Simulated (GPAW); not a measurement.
# TaN (Fm-3m) in GPAW: notebook, part 2 of 3

GPAW 26.7.0. The steps go on from the part before.

## (4) Single point from a typed occupation, PBE+U, collinear spin, ferromagnetic start

File run.py:

```python
import numpy as np
from ase.io import read
from ase.units import Ha
from gpaw import PW
from gpaw.dft import DFT
from gpaw.hubbard import aoom

atoms = read('POSCAR')
atoms.set_initial_magnetic_moments([2.0, 0.0])

def hold(setup, l, U, n_smm):
    """Build the Hubbard potential of this atom from a typed occupation matrix."""
    free = setup.hubbard_u.calculate

    def calculate(setup, D_sii):
        energy, dH_sii = free(setup, D_sii)
        m = 2 * l + 1
        first = np.cumsum([0] + [2 * x + 1 for x in setup.l_j])
        blocks = [slice(first[j], first[j] + m) for j, x in enumerate(setup.l_j) if x == l]
        for s, n_mm in enumerate(n_smm):
            _, V_ii = aoom(D_sii[s], l, setup.l_j, setup.n_j, setup.N0_q)
            for i1 in blocks:
                for i2 in blocks:
                    V_ii[i1, i2] *= U / Ha / 2 * (np.eye(m) - 2 * np.array(n_mm))
            dH_sii[s] = V_ii
        return energy, dH_sii

    setup.hubbard_u.calculate = calculate
    return free

# occupation matrices [spin][m][m'] in real spherical harmonics, m = -l ... l
start = {
    0: [[[0.6147, -0.4772, 0.0151, -0.0792, -0.0515],
         [-0.4772, 0.3902, -0.0269, 0.0268, -0.0938],
         [0.0151, -0.0269, 0.0121, 0.0249, 0.1021],
         [-0.0792, 0.0268, 0.0249, 0.0715, 0.2423],
         [-0.0515, -0.0938, 0.1021, 0.2423, 0.9116]],
        [[0.0, 0.0, 0.0, 0.0, 0.0],
         [0.0, 0.0, 0.0, 0.0, 0.0],
         [0.0, 0.0, 0.0, 0.0, 0.0],
         [0.0, 0.0, 0.0, 0.0, 0.0],
         [0.0, 0.0, 0.0, 0.0, 0.0]]],
}

dft = DFT(atoms,
          mode=PW(600),
          xc='PBE',
          kpts={'size': (7, 7, 7), 'gamma': True},
          occupations={'name': 'methfessel-paxton', 'order': 0, 'width': 0.05},
          setups={0: ':d,4.0'},
          nbands=21,
          convergence={'density': 0.0001, 'energy': 1e-05},
          maxiter=120,
          symmetry={'point_group': False},
          converge=False,
          txt='gpaw.txt')
free = {a: hold(dft.setups[a], l, 4, start[a]) for a, l in {0: 2}.items()}
dft.converge(steps=13)
for a, calculate in free.items():
    dft.setups[a].hubbard_u.calculate = calculate
dft.converge()
print(f'Energy: {dft.calculate_energy():.6f} eV')
print('Forces (eV/A):')
print(dft.calculate_forces().round(4))
print('Stress (eV/A^3):', dft.calculate_stress().round(6))
print('Moments:', dft.magmoms()[1][:, 2].round(3))
dft.write_converged()
dft.write_gpw_file('gs.gpw')
for a, l in {0: 2}.items():
    setup = dft.setups[a]
    for s, D_ii in enumerate(dft.density.D_asii[a]):
        n_mm = aoom(D_ii, l, setup.l_j, setup.n_j, setup.N0_q)[0]
        print(f'atom {a} spin {s} trace {n_mm.trace():.4f} eigenvalues', *np.linalg.eigvalsh(n_mm).round(3))
        np.savetxt(f'occupation-{a}-{s}.dat', n_mm, fmt='%8.4f')
```

File POSCAR:

```
TaN
1.0
    0.0000000000      2.1790013100      2.1790013100
    2.1790013100      0.0000000000      2.1790013100
    2.1790013100      2.1790013100      0.0000000000
Ta N
1 1
Direct
    0.5000000000      0.5000000000      0.5000000000
    0.0000000000      0.0000000000      0.0000000000
```

Potentials or basis: GPAW PAW data sets (gpaw-data 1.2.1), pw.

Started as:

```bash
$ OMP_NUM_THREADS=1 python run.py
```

gpaw.txt:

```text
Diagonalizing LCAO Hamiltonian
Converting LCAO to pw mode

              Ta

       N

Atoms  # Å, Bohr magnetons
|   | symbol |        x |        y |        z |    initial magnetic moments |
|---|--------|----------|----------|----------|-----------------------------|
| 0 |     Ta | 2.179001 | 2.179001 | 2.179001 | ( 0.0000,  0.0000,  2.0000) |
| 1 |      N | 0.000000 | 0.000000 | 0.000000 | ( 0.0000,  0.0000,  0.0000) |

Unit cell  # Å
| periodic |        x |        y |        z |  lengths |    angles |
|----------|----------|----------|----------|----------|-----------|
|      yes | 0.000000 | 2.179001 | 2.179001 | 3.081573 | 60.000000 |
|      yes | 2.179001 | 0.000000 | 2.179001 | 3.081573 | 60.000000 |
|      yes | 2.179001 | 2.179001 | 0.000000 | 3.081573 | 60.000000 |

Number of symmetries: 1
Symmetry operations  # r_c * U_cc + t_c -> r_c
|   | kind |            matrix            |
|---|------|------------------------------|
| 0 |  E   |  1, 0, 0,  0, 1, 0,  0, 0, 1 |

BZ-sampling:
  Number of BZ points: 343
  Number of IBZ points: 172

  Monkhorst-Pack size: [7, 7, 7]
  Monkhorst-Pack shift: [0, 0, 0]

K-points  # in reciprocal-cell coordinates
|     |                                coordinates |     weight |
|-----|--------------------------------------------|------------|
|   0 | (  0.00000000,   0.00000000,   0.00000000) | 0.00291545 |
|   1 | (  0.00000000,   0.00000000,   0.14285714) | 0.00583090 |
|   2 | (  0.00000000,   0.00000000,   0.28571429) | 0.00583090 |
|   3 | (  0.00000000,   0.00000000,   0.42857143) | 0.00583090 |
|   4 | (  0.00000000,   0.14285714,  -0.42857143) | 0.00583090 |
|   5 | (  0.00000000,   0.14285714,  -0.28571429) | 0.00583090 |
|   6 | (  0.00000000,   0.14285714,  -0.14285714) | 0.00583090 |
|   7 | (  0.00000000,   0.14285714,   0.00000000) | 0.00583090 |
|   8 | (  0.00000000,   0.14285714,   0.14285714) | 0.00583090 |
|   9 | (  0.00000000,   0.14285714,   0.28571429) | 0.00583090 |
| ... |                                            |            |
| 171 | (  0.42857143,   0.42857143,   0.42857143) | 0.00583090 |

Plane wave coefficients: 701
Cutoff: 600.0 eV

Spin-components: 2 (collinear spins)
Bands:           21
Projectors:      11
Spin-degeneracy: 1
Datatype:        complex128

Parallelization:
  kpt:    1
  domain: 1
  band:   1

Density:
  Valence electrons: 18.0
  Components: 2
  Grid points: [18 18 18]
  Charge: 0.0  # |e|

Potential:
  Grid points: [18 18 18]

species:
  Ta:
    name:    Tantalum
    Z:       73.0
    valence: 13
    core:    60
    charge:  0.0  # [|e|]
    Hubbard: {U: 4.0,  # eV
              l: 2,
              scale: True}
    compensation charges:
      type: gauss
      rc: 0.42  # [Å]
      lmax: 2
    cutoffs:
      filter: 2.36  # [Å]
      core: 3.45  # [Å]
    projectors
    | kind |    occ | energy [eV] | rcut [Å] |
    |------|--------|-------------|----------|
    |   5s |  2.000 |     -72.790 |    1.365 |
    |   6s |  2.000 |      -5.429 |    1.365 |
    |   5p |  6.000 |     -39.427 |    1.349 |
    |   6p |  0.000 |      -1.396 |    1.349 |
    |   5d |  3.000 |      -3.603 |    1.307 |
    |    d |        |      23.609 |    1.307 |

    Using partial waves for Ta as LCAO basis

  N:
    name:    Nitrogen
    Z:       7.0
    valence: 5
    core:    2
    charge:  0.0  # [|e|]
    compensation charges:
      type: gauss
      rc: 0.18  # [Å]
      lmax: 2
    cutoffs:
      filter: 1.11  # [Å]
      core: 0.96  # [Å]
    projectors
    | kind |    occ | energy [eV] | rcut [Å] |
    |------|--------|-------------|----------|
    |   2s |  2.000 |     -18.583 |    0.603 |
    |   2p |  3.000 |      -7.089 |    0.529 |
    |    s |        |       8.629 |    0.603 |
    |    p |        |      20.123 |    0.529 |
    |    d |        |       0.000 |    0.577 |

    Using partial waves for N as LCAO basis

Reference energy: -425654.162905  # eV

eigensolver:
  PPCG
  Converge bands: occupied
  niter=2

density mixing:
  MSR1-Mixer
  Pratt-step length: 0.05
  Maximum mixing coefficient: 0.75
  Old densities: 10
  SVD Regularization: 0.005
  Good broyden scale: 1.0
  Trust region scale: 1.0
  Backstep threshold: 4.0
  History deletion threshold: 6.0
  Fourier metric: weight=20.0, sigma=0.015

occupation numbers:
  Methfessel-Paxton:
    width: 0.0500  # eV
    order: 0

poisson solver:
  ecut: 4800.0  # eV

xc functional:
  name: PBE with 2 nearest neighbor stencil

convergence criteria:
- Maximum integral of absolute [dens]ity change: 0.0001 electrons / valence electron
- Maximum [total energy] change in last 3 cyles: 1e-05 eV / valence electron
- Maximum integral of absolute [eigenst]ate change: 4e-08 eV^2 / valence electron
maximum number of iterations: 120

SCF iterations
|iter     | |      energy | eigst |  dens |  magmom |
|---------|-|-------------|-------|-------|---------|
|iter:   1| |  -16.708079 | +0.21 |       |  +1.9972|
|iter:   2| |  -17.541889 | -1.69 | -0.73 |  +1.9359|
|iter:   3| |  -14.296034 | -1.37 | -0.79 |  +1.8435|
|iter:   4| |  -14.303095 | -3.25 | -1.15 |  +1.6758|
|iter:   5| |  -14.570241 | -2.75 | -1.26 |  +1.1693|
|iter:   6| |  -14.632926 | -4.42 | -1.90 |  +1.0697|
|iter:   7| |  -14.678048 | -4.77 | -2.25 |  +1.0000|
|iter:   8| |  -14.684961 | -5.59 | -2.79 |  +0.9817|
|iter:   9| |  -14.687483 | -5.97 | -3.20 |  +0.9725|
|iter:  10| |  -14.687475 | -7.38 | -3.86 |  +0.9722|
|iter:  11| |  -14.687694 | -7.60c| -4.23c|  +0.9722|
|iter:  12| |  -14.688137 | -7.73c| -4.47c|  +0.9720|
convergence criteria:
- Maximum integral of absolute [dens]ity change: 0.0001 electrons / valence electron
- Maximum [total energy] change in last 3 cyles: 1e-05 eV / valence electron
- Maximum integral of absolute [eigenst]ate change: 4e-08 eV^2 / valence electron
maximum number of iterations: 120

SCF iterations
|iter     | |      energy | eigst |  dens |  magmom |
|---------|-|-------------|-------|-------|---------|
|iter:   1| |  -14.688169 | -9.57c|       |  +0.9720|
|iter:   2| |  -15.029360 | -3.03 | -5.91c|  +0.9720|
|iter:   3| |  -15.030196 | -5.98 | -1.58 |  +0.9715|
|iter:   4| |  -15.029362 | -7.49c| -1.58 |  +0.9720|
|iter:   5| |  -15.029639 | -8.51c| -1.58 |  +0.9719|
|iter:   6| |  -15.029362 | -8.51c| -1.58 |  +0.9720|
|iter:   7| |  -15.029587 | -7.83c| -1.58 |  +0.9719|
|iter:   8| |  -15.029362 | -7.83c| -1.58 |  +0.9720|
|iter:   9| |  -15.029554 | -7.87c| -1.58 |  +0.9719|
|iter:  10| |  -15.029362 | -7.87c| -1.58 |  +0.9720|
[... 95 further cycles ...]
|iter: 106| |  -15.283188 | -5.56 | -3.06 |  +0.6598|
|iter: 107| |  -15.283456 | -5.25 | -3.28 |  +0.6493|
|iter: 108| |  -15.283520 | -6.13 | -3.49 |  +0.6507|
|iter: 109| |  -15.283620c| -5.57 | -3.60 |  +0.6520|
|iter: 110| |  -15.283720 | -5.53 | -3.64 |  +0.6557|
|iter: 111| |  -15.283752c| -6.39 | -3.81 |  +0.6541|
|iter: 112| |  -15.283772c| -6.72 | -4.05c|  +0.6540|
|iter: 113| |  -15.283778c| -7.20 | -4.21c|  +0.6533|
|iter: 114| |  -15.283789c| -6.85 | -4.43c|  +0.6533|
|iter: 115| |  -15.283787c| -8.30c| -4.70c|  +0.6532|
SCF steps: 115
Energy contributions relative to reference atoms: (reference = -425654.162905)

Energy contributions:
  Kinetic:          33.990344
  Coulomb:         -30.655241
  Zero:             -0.188360
  External:          0.000000
  Xc:              -18.430070
  Entropy:          -0.000922
  Spinorbit:         0.000000
  ----------------------------
  Free energy:     -15.284248
  Extrapolated:    -15.283787

Forces  # eV/Ang
|       x |        y |        z |
|---------|----------|----------|
| 0.00000 | -0.00000 | -0.00000 |  # Ta   0
| 0.00000 |  0.00000 |  0.00000 |  # N    1

Stress tensor  # eV/Ang^3
|         x |         y |         z |
|-----------|-----------|-----------|
| -0.189904 |  0.000017 | -0.024518 |
|  0.000017 | -0.255902 |  0.000025 |
| -0.024518 |  0.000025 | -0.189816 |

Total magnetic moment: (0.000000, 0.000000, 0.653203)

Local magnetic moments
|        x |        y |        z |
|----------|----------|----------|
| 0.000000 | 0.000000 | 0.558606 |  # Ta   0
| 0.000000 | 0.000000 | 0.029975 |  # N    1

Fermi level: 15.994
Eigenvalues  # (at kpt = [0.000, 0.000, 0.000])
| band index |      eig [eV] | occ [0-1] |      eig [eV] | occ [0-1] |
|------------|---------------|-----------|---------------|-----------|
|          0 |       -53.340 |     1.000 |       -53.075 |     1.000 |
|        ... |               |           |               |           |
|          3 |       -19.763 |     1.000 |       -19.211 |     1.000 |
|          4 |        -2.889 |     1.000 |        -2.780 |     1.000 |
|          5 |        10.756 |     1.000 |        12.372 |     1.000 |
|          6 |        12.274 |     1.000 |        12.432 |     1.000 |
|          7 |        12.348 |     1.000 |        12.472 |     1.000 |
|          8 |        12.383 |     1.000 |        14.569 |     1.000 |
[... 8 lines left out ...]
|         17 |        41.396 |     0.000 |        41.814 |     0.000 |
|         18 |        42.796 |     0.000 |        42.907 |     0.000 |
|        ... |               |           |               |           |
|         20 |        43.229 |     0.000 |        43.764 |     0.000 |

No gap
No difference between direct/indirect transitions
Writing to gs.gpw (mode='')

  __  _  _
 | _ |_)|_||  |
 |__||  | ||/\| - 26.7.0

Input parameters:
  mode=PW(ecut=600.0),
  convergence={'density': 0.0001, 'energy': 1e-05},
  kpts=MonkhorstPack(size=(7, 7, 7), gamma=True),
  maxiter=120,
  nbands=21,
  occupations=Occupations(name='methfessel-paxton', order=0, width=0.05),
  setups={0: ':d,4.0'},
  symmetry=Symmetry(point_group=False),
  xc=XC(name='PBE')
# Writing to gs.gpw (mode='')
```

Run time: 10 min. Hardware: 1 thread of Intel Xeon Platinum 8488C (Sapphire Rapids), shared host; peak memory 0.25 GiB.

The run converged, but a check on its numbers failed (symmetry, net force, bounds or a known fault of this set-up), so they aren't taken as properties of the crystal.

Caveat: the cutoff is short for stress and forces, so pressures can be off by a GPa or more; the occupation matrix was held by a function in the script for the first cycles and then freed; the end state hangs on it; the pressure on the cell as given is tens of GPa; the result breaks the symmetry of the cell.

## (5) Single point from a typed occupation, PBE+U, collinear spin, zero start

run.py, as its differences from that of step 4:

```diff
@@ -1,3 +1,3 @@
 import numpy as np
-from ase.io import read
+from ase import Atoms
 from ase.units import Ha
@@ -7,4 +7,10 @@
 
-atoms = read('POSCAR')
-atoms.set_initial_magnetic_moments([2.0, 0.0])
+atoms = Atoms(['Ta', 'N'],
+              cell=[[0.0, 2.17900131, 2.17900131],
+                    [2.17900131, 0.0, 2.17900131],
+                    [2.17900131, 2.17900131, 0.0]],
+              scaled_positions=[[0.5, 0.5, 0.5],
+                                [0.0, 0.0, 0.0]],
+              pbc=True)
+atoms.set_initial_magnetic_moments([0.0, 0.0])
 
@@ -34,8 +40,8 @@
 start = {
-    0: [[[0.6147, -0.4772, 0.0151, -0.0792, -0.0515],
-         [-0.4772, 0.3902, -0.0269, 0.0268, -0.0938],
-         [0.0151, -0.0269, 0.0121, 0.0249, 0.1021],
-         [-0.0792, 0.0268, 0.0249, 0.0715, 0.2423],
-         [-0.0515, -0.0938, 0.1021, 0.2423, 0.9116]],
-        [[0.0, 0.0, 0.0, 0.0, 0.0],
+    0: [[[1.0, 0.0, 0.0, 0.0, 0.0],
+         [0.0, 0.0, 0.0, 0.0, 0.0],
+         [0.0, 0.0, 0.0, 0.0, 0.0],
+         [0.0, 0.0, 0.0, 0.0, 0.0],
+         [0.0, 0.0, 0.0, 0.0, 0.0]],
+        [[1.0, 0.0, 0.0, 0.0, 0.0],
          [0.0, 0.0, 0.0, 0.0, 0.0],
@@ -51,3 +57,3 @@
           occupations={'name': 'methfessel-paxton', 'order': 0, 'width': 0.05},
-          setups={0: ':d,4.0'},
+          setups={0: ':d,2.0'},
           nbands=21,
@@ -55,2 +61,3 @@
           maxiter=120,
+          spinpol=True,
           symmetry={'point_group': False},
@@ -58,4 +65,4 @@
           txt='gpaw.txt')
-free = {a: hold(dft.setups[a], l, 4, start[a]) for a, l in {0: 2}.items()}
-dft.converge(steps=13)
+free = {a: hold(dft.setups[a], l, 2, start[a]) for a, l in {0: 2}.items()}
+dft.converge(steps=16)
 for a, calculate in free.items():
```

Potentials or basis: GPAW PAW data sets (gpaw-data 1.2.1), pw.

Started as:

```bash
$ OMP_NUM_THREADS=1 python run.py
```

gpaw.txt:

```text
Diagonalizing LCAO Hamiltonian
Converting LCAO to pw mode

              Ta

       N

Atoms  # Å, Bohr magnetons
|   | symbol |        x |        y |        z |    initial magnetic moments |
|---|--------|----------|----------|----------|-----------------------------|
| 0 |     Ta | 2.179001 | 2.179001 | 2.179001 | ( 0.0000,  0.0000,  0.0000) |
| 1 |      N | 0.000000 | 0.000000 | 0.000000 | ( 0.0000,  0.0000,  0.0000) |

Unit cell  # Å
| periodic |        x |        y |        z |  lengths |    angles |
|----------|----------|----------|----------|----------|-----------|
|      yes | 0.000000 | 2.179001 | 2.179001 | 3.081573 | 60.000000 |
|      yes | 2.179001 | 0.000000 | 2.179001 | 3.081573 | 60.000000 |
|      yes | 2.179001 | 2.179001 | 0.000000 | 3.081573 | 60.000000 |

Number of symmetries: 1
Symmetry operations  # r_c * U_cc + t_c -> r_c
|   | kind |            matrix            |
[... 213 lines left out ...]
Local magnetic moments
|        x |        y |         z |
|----------|----------|-----------|
| 0.000000 | 0.000000 | -0.000000 |  # Ta   0
| 0.000000 | 0.000000 |  0.000000 |  # N    1

Fermi level: 16.240
Eigenvalues  # (at kpt = [0.000, 0.000, 0.000])
| band index |      eig [eV] | occ [0-1] |      eig [eV] | occ [0-1] |
|------------|---------------|-----------|---------------|-----------|
|          0 |       -53.492 |     1.000 |       -53.492 |     1.000 |
|        ... |               |           |               |           |
|          3 |       -19.901 |     1.000 |       -19.901 |     1.000 |
|          4 |        -2.896 |     1.000 |        -2.896 |     1.000 |
|          5 |        12.296 |     1.000 |        12.296 |     1.000 |
|          6 |        12.296 |     1.000 |        12.296 |     1.000 |
|          7 |        12.296 |     1.000 |        12.296 |     1.000 |
|          8 |        14.055 |     1.000 |        14.055 |     1.000 |
[... 8 lines left out ...]
|         17 |        40.699 |     0.000 |        40.699 |     0.000 |
|         18 |        43.109 |     0.000 |        43.109 |     0.000 |
|        ... |               |           |               |           |
|         20 |        43.109 |     0.000 |        43.109 |     0.000 |

No gap
No difference between direct/indirect transitions
Writing to gs.gpw (mode='')

  __  _  _
 | _ |_)|_||  |
 |__||  | ||/\| - 26.7.0

Input parameters:
  mode=PW(ecut=600.0),
  convergence={'density': 0.0001, 'energy': 1e-05},
  kpts=MonkhorstPack(size=(7, 7, 7), gamma=True),
  maxiter=120,
  nbands=21,
  occupations=Occupations(name='methfessel-paxton', order=0, width=0.05),
  setups={0: ':d,2.0'},
  spinpol=True,
  symmetry=Symmetry(point_group=False),
  xc=XC(name='PBE')
# Writing to gs.gpw (mode='')
```

occupation-0-0.dat:

```text
  0.3793  -0.0000  -0.0000  -0.0000   0.0000
 -0.0000   0.3793   0.0000  -0.0000  -0.0000
 -0.0000   0.0000   0.2823   0.0000  -0.0000
 -0.0000  -0.0000   0.0000   0.3793   0.0000
  0.0000  -0.0000  -0.0000   0.0000   0.2823
```

Wall time 15 min (1 thread of AMD EPYC 7R43 (Zen 3), shared host); peak memory 0.26 GiB.

What came out:

```yaml
Free_energy: -17.5645 eV
Pressure: 13.3 GPa
Band_gap_on_the_k_mesh: none (metal or under the smearing width)
Net_moment: 0.00 μB per cell
```

Eigenvalues of the final occupation matrices:
```tsv
site	spin	trace	eigenvalues
atom 1 	1	1.70	0.28 0.28 0.38 0.38 0.38
atom 1 	2	1.70	0.28 0.28 0.38 0.38 0.38
```

Caveat: the cutoff is short for stress and forces, so pressures can be off by a GPa or more; the occupation matrix was held by a function in the script for the first cycles and then freed; the end state hangs on it. The run has no spin-orbit coupling, so splittings on Ta are missing.

(Part 2 of 3 ends here.)
